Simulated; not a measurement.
**Molecular dynamics of K₂As₂F₁₁, charge +1**

The input (input.yaml):

```yaml
crystal:
  lattice:
    - [-3.692242, -2.131717, 4.800579]
    - [3.692242, -2.131717, 4.800579]
    - [0.0, 4.263433, 4.800579]
  atoms:
    - { symbol: K, position: [0.21736263, 0.22686295, 0.26983651] }
    - { symbol: As, position: [0.00194003, -0.00239023, -0.00421466] }
    - { symbol: F, position: [0.43578314, 0.78823886, 0.50370148] }
    - { symbol: F, position: [0.72485389, -0.00706381, 0.02547288] }
    - { symbol: F, position: [0.0320352, 0.0631842, 0.69872243] }
    - { symbol: F, position: [0.0784988, 0.70271925, 0.02665848] }
    - { symbol: F, position: [0.75122196, 0.48420251, 0.54326988] }
    - { symbol: K, position: [0.80843912, 0.75482971, 0.71992188] }
    - { symbol: As, position: [0.49297007, 0.50877667, 0.4867803] }
    - { symbol: F, position: [0.91646748, 0.2971642, 0.98874185] }
    - { symbol: F, position: [0.96705532, 0.9562666, 0.29098755] }
    - { symbol: F, position: [0.20303355, 0.51397239, 0.59976488] }
    - { symbol: F, position: [0.52642978, 0.55901909, 0.19146353] }
    - { symbol: F, position: [0.55729248, 0.21674656, 0.50280554] }
    - { symbol: F, position: [0.29091322, 0.99964904, 0.92473595] }
total_charge: 1
basis:
  ecutwfc: 420.0
kpoints:
  mp_grid: { grid: [2, 2, 2] }
hamiltonian:
  xc: pbe
scf:
  occupations: { method: fermi_dirac, width: 0.05 }
  lower_state_search: "off"
  max_iter: 90
md:
  timestep: 2
  n_steps: 200
  ensemble: nvt_langevin
  temperature: 800.0
  initial_velocities: maxwell_boltzmann
  seed: 738904
  friction: 0.5
```

Run as:

```bash
$ dft run input.yaml --threads 1 --pin off --max-ram 3072MiB --backend cpu --events-out ev --progress --plain --runs-dir out
```

It goes on from the last frame of an earlier run, with new velocities.

Output, in part (step lines):

```
md step     0: t =     0.00 fs  T =   746.7 K  F+E_penalty+E_count = -21687.48872653 eV  E_kin = 1.447712 eV  (12 SCF iters)
md step     1: t =     2.00 fs  T =   872.0 K  F+E_penalty+E_count = -21687.44617778 eV  E_kin = 1.690723 eV  (9 SCF iters)
md step     2: t =     4.00 fs  T =   924.8 K  F+E_penalty+E_count = -21687.39922688 eV  E_kin = 1.793190 eV  (9 SCF iters)
md step     3: t =     6.00 fs  T =   714.2 K  F+E_penalty+E_count = -21687.33645424 eV  E_kin = 1.384760 eV  (9 SCF iters)
md step     4: t =     8.00 fs  T =   733.0 K  F+E_penalty+E_count = -21687.30033799 eV  E_kin = 1.421149 eV  (9 SCF iters)
md step     5: t =    10.00 fs  T =   565.3 K  F+E_penalty+E_count = -21687.29424513 eV  E_kin = 1.096140 eV  (9 SCF iters)
md step     6: t =    12.00 fs  T =   894.7 K  F+E_penalty+E_count = -21687.30541728 eV  E_kin = 1.734688 eV  (9 SCF iters)
md step     7: t =    14.00 fs  T =  1034.1 K  F+E_penalty+E_count = -21687.34042496 eV  E_kin = 2.005073 eV  (9 SCF iters)
[... lines left out ...]
md step   199: t =   398.00 fs  T =   967.0 K  F+E_penalty+E_count = -21686.62244173 eV  E_kin = 1.874941 eV  (8 SCF iters)
md step   200: t =   400.00 fs  T =   577.1 K  F+E_penalty+E_count = -21686.56836200 eV  E_kin = 1.118912 eV  (9 SCF iters)
```

The steps, from the saved trajectory:

```json
{"time (fs)": "0.0", "T (K)": "747", "potential energy less start (eV)": "0.000"}
{"time (fs)": "12.0", "T (K)": "895", "potential energy less start (eV)": "0.183"}
{"time (fs)": "24.0", "T (K)": "821", "potential energy less start (eV)": "0.188"}
{"time (fs)": "36.0", "T (K)": "662", "potential energy less start (eV)": "0.316"}
{"time (fs)": "48.0", "T (K)": "1077", "potential energy less start (eV)": "0.306"}
{"time (fs)": "60.0", "T (K)": "940", "potential energy less start (eV)": "0.577"}
{"time (fs)": "72.0", "T (K)": "624", "potential energy less start (eV)": "0.578"}
{"time (fs)": "84.0", "T (K)": "992", "potential energy less start (eV)": "0.420"}
{"time (fs)": "96.0", "T (K)": "689", "potential energy less start (eV)": "0.627"}
{"time (fs)": "108.0", "T (K)": "917", "potential energy less start (eV)": "0.855"}
{"time (fs)": "120.0", "T (K)": "901", "potential energy less start (eV)": "0.823"}
{"time (fs)": "132.0", "T (K)": "745", "potential energy less start (eV)": "0.823"}
{"time (fs)": "144.0", "T (K)": "536", "potential energy less start (eV)": "1.155"}
{"time (fs)": "156.0", "T (K)": "804", "potential energy less start (eV)": "0.740"}
{"time (fs)": "168.0", "T (K)": "981", "potential energy less start (eV)": "0.981"}
{"time (fs)": "180.0", "T (K)": "922", "potential energy less start (eV)": "0.938"}
{"time (fs)": "192.0", "T (K)": "753", "potential energy less start (eV)": "0.981"}
{"time (fs)": "204.0", "T (K)": "795", "potential energy less start (eV)": "0.845"}
{"time (fs)": "216.0", "T (K)": "662", "potential energy less start (eV)": "0.873"}
{"time (fs)": "228.0", "T (K)": "731", "potential energy less start (eV)": "1.052"}
{"time (fs)": "240.0", "T (K)": "783", "potential energy less start (eV)": "1.043"}
{"time (fs)": "252.0", "T (K)": "730", "potential energy less start (eV)": "0.914"}
{"time (fs)": "264.0", "T (K)": "812", "potential energy less start (eV)": "0.590"}
{"time (fs)": "276.0", "T (K)": "693", "potential energy less start (eV)": "0.836"}
{"time (fs)": "288.0", "T (K)": "495", "potential energy less start (eV)": "0.631"}
{"time (fs)": "300.0", "T (K)": "1144", "potential energy less start (eV)": "0.532"}
{"time (fs)": "312.0", "T (K)": "858", "potential energy less start (eV)": "0.394"}
{"time (fs)": "324.0", "T (K)": "792", "potential energy less start (eV)": "0.484"}
{"time (fs)": "336.0", "T (K)": "601", "potential energy less start (eV)": "0.505"}
{"time (fs)": "348.0", "T (K)": "1108", "potential energy less start (eV)": "0.436"}
{"time (fs)": "360.0", "T (K)": "615", "potential energy less start (eV)": "0.639"}
{"time (fs)": "372.0", "T (K)": "612", "potential energy less start (eV)": "0.533"}
{"time (fs)": "384.0", "T (K)": "1116", "potential energy less start (eV)": "0.694"}
{"time (fs)": "396.0", "T (K)": "750", "potential energy less start (eV)": "0.852"}
```

The run went to its last step. A run of 0.4 ps of so small a system gives no equilibrium averages. The friction is so strong that the motion is overdamped, so the time scale means little. Limits of this set-up: coarse k mesh, charged cell in a uniform background, uncorrected.

Mean squared displacements from the first frame to the last, about the centre of mass: K 0.03 Å², As 0.01 Å², F 0.06 Å².

Last frame:

```xyz
15
Lattice="-3.6922 -2.1317 4.8006 3.6922 -2.1317 4.8006 0.0000 4.2634 4.8006" Properties=species:S:1:pos:R:3
K 0.122 0.265 3.347
As -0.149 -0.096 -0.061
F 1.379 -0.418 7.979
F -2.882 -1.419 3.537
F -0.222 2.647 3.671
F 2.147 -1.723 3.883
F -1.056 -0.165 8.353
K -0.206 -0.513 10.837
As 0.052 -0.238 7.050
F -2.441 1.404 10.408
F -0.101 -2.758 10.286
F 1.165 0.788 6.224
F 0.182 -1.614 6.136
F -1.228 0.434 6.124
F 2.687 1.151 10.902
```

The run took 12 min on 1 thread of Intel(R) Xeon(R) Platinum 8559C (Emerald Rapids), with other jobs on the host, peak memory 0.63 GiB.
